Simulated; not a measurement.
# Cu: a test of stability by relaxation, part 3 of 3

This session takes Cu and sets out to break the symmetry and see whether a relaxation comes back and disturb the structure and relax it again.

DFT PBEsol, scalar-relativistic, plane waves, PAW. The steps go on from the part before.

**6. The disturbance**

Cell sheared at random, sigma 0.1. Displacements in the unstrained cell, with the mean shift removed:

```
atom  ux (Å)  uy (Å)  uz (Å)
 Cu1   0.000   0.000   0.000
```

Strain (xx, yy, zz, yz, xz, xy; engineering shear): (-0.0652, 0.0597, 0.0056, -0.0670, -0.1338, -0.0326).

**7. Single point of the disturbed structure**

input.yaml

```yaml
crystal:
  lattice:
    - [-0.1482274522, 1.8283391548, 1.7319458318]
    - [1.5463215773, -0.0887175506, 1.6724359302]
    - [1.6364083024, 1.8589159783, -0.1788042757]
  atoms:
    - { symbol: Cu, position: [0.0, 0.0, 0.0] }
basis:
  ecutwfc: 420
kpoints:
  mp_grid: { grid: [16, 16, 16] }
hamiltonian:
  xc: pbesol
scf:
  occupations: { method: gaussian, width: 0.15 }
output:
  forces: true
  stress: true
  eigenvalues: true
```

Command:

```sh
dft run input.yaml --threads 2 --pin off --max-ram 5120MiB --backend cpu --events-out ev --progress --plain --runs-dir out
```

The log of the run, shortened:

```text
Warning: RAYON_NUM_THREADS=2 ignored (pool sized by the plan → 2); use --threads N
[...]
Pseudopotentials: kind: paw
Pseudopotential: Cu, paw, valence charge 19, recommended cutoff 420 eV (normal), Cu.paw
Functional definition: PBEsol
[...]
Crystal: 1 atoms, lattice volume = 11.198 Å³
Basis set: ecut = 420 eV, 223 PW (Γ), exchange–correlation on 36×32×36 points (8 copies of the dense FFT grid, shifted against one another)
[...]
--- Forces (eV/Å), atoms counted from 1 ---
  atom   1  Cu     0.00000000     0.00000000     0.00000000
[...]
--- Stress (GPa, compression-positive) ---
       10.375718       1.443681      19.284421
        1.443682      -2.379276       2.820408
       19.284421       2.820408      11.352872
  P = ⅓ Tr σ = 6.4498 GPa (64.498 kbar)
--- Band table (eV; the first three rows and the last of 2052) ---
  k-point 0: bands = ["-94.6377", "-52.0873", "-52.0772", "-52.0641", "7.9050", "13.9491", "14.3455", "15.2258", "15.3393", "15.8328", "39.0532", "40.6723", "43.3534", "44.2394"]
[...]
```

It took 10 s on 2 threads of Arm Neoverse V1, shared host; peak memory 0.6 GiB.

**8. Relaxation of the disturbed structure**

input.yaml, as its differences from that of step 7:

```diff
@@ -19 +19,5 @@
   eigenvalues: true
+relax:
+  adjacent_minimum: "off"
+  f_tol: 0.01
+  max_steps: 80
```

Command:

```sh
dft run input.yaml --threads 2 --pin off --max-ram 5120MiB --backend cpu --events-out ev --progress --plain --runs-dir out
```

The log of the run, shortened:

```text
Warning: output.stress: scf.convergence.dr2_threshold = 1e-7 eV (the SCF's general default) is looser than the 1e-10 eV advised for a printed stress (1e-10 eV for each atom of the cell: 1). What an SCF threshold leaves in a stress goes as its square root, and in the free energy as the [...]
Warning: RAYON_NUM_THREADS=2 ignored (pool sized by the plan → 2); use --threads N
[...]
[... 3 set-up lines as earlier in the session ...]
[...]
Crystal: 1 atoms, lattice volume = 11.198 Å³
[...]
--- Stress (GPa, compression-positive) ---
       10.375718       1.443681      19.284421
        1.443682      -2.379276       2.820408
       19.284421       2.820408      11.352872
  P = ⅓ Tr σ = 6.4498 GPa (64.498 kbar)
--- Band table (eV; the first three rows and the last of 2052) ---
  k-point 0: bands = ["-94.6377", "-52.0873", "-52.0772", "-52.0641", "7.9050", "13.9491", "14.3455", "15.2258", "15.3393", "15.8328", "39.0532", "40.6723", "43.3534", "44.2394"]
[...]
--- Relaxed structure (1 steps of the walk, 1 accepted, 0 SCFs on fresh bases) ---
  F+E_penalty+E_count = -6588.65440801 eV   max|allowed force component| = 0.000e0 eV/Å
  atoms:
    - { symbol: Cu, position: [0.0, 0.0, 0.0] }
```

It took 13 s on 2 threads of Arm Neoverse V1, shared host; peak memory 0.62 GiB.

**9. Summary of results**

What follows sums up all 3 parts. Changes of volume or cell count from the first structure of part 1.

```
                                                                           quantity                                      value
                  cost of the disturbance (test of stability by relaxation, step 3)                             110.9 meV/atom
end of the relaxation, from the reference (test of stability by relaxation, step 3)                              -0.0 meV/atom
                        final space group (test of stability by relaxation, step 3)  Fm-3m (tolerance 0.05 Å; reference Fm-3m)
                            volume change (test of stability by relaxation, step 3)                                    +0.08 %
                  cost of the disturbance (test of stability by relaxation, step 6)                             120.0 meV/atom
end of the relaxation, from the reference (test of stability by relaxation, step 6)                            +120.0 meV/atom
                        final space group (test of stability by relaxation, step 6)    P-1 (tolerance 0.05 Å; reference Fm-3m)
```

Test of stability by relaxation, step 3: it comes back to the reference (within 1.5 meV/atom), so the structure resists this disturbance. Test of stability by relaxation, step 6: it ends 120.0 meV/atom above the reference, since the strained cell was held fixed.
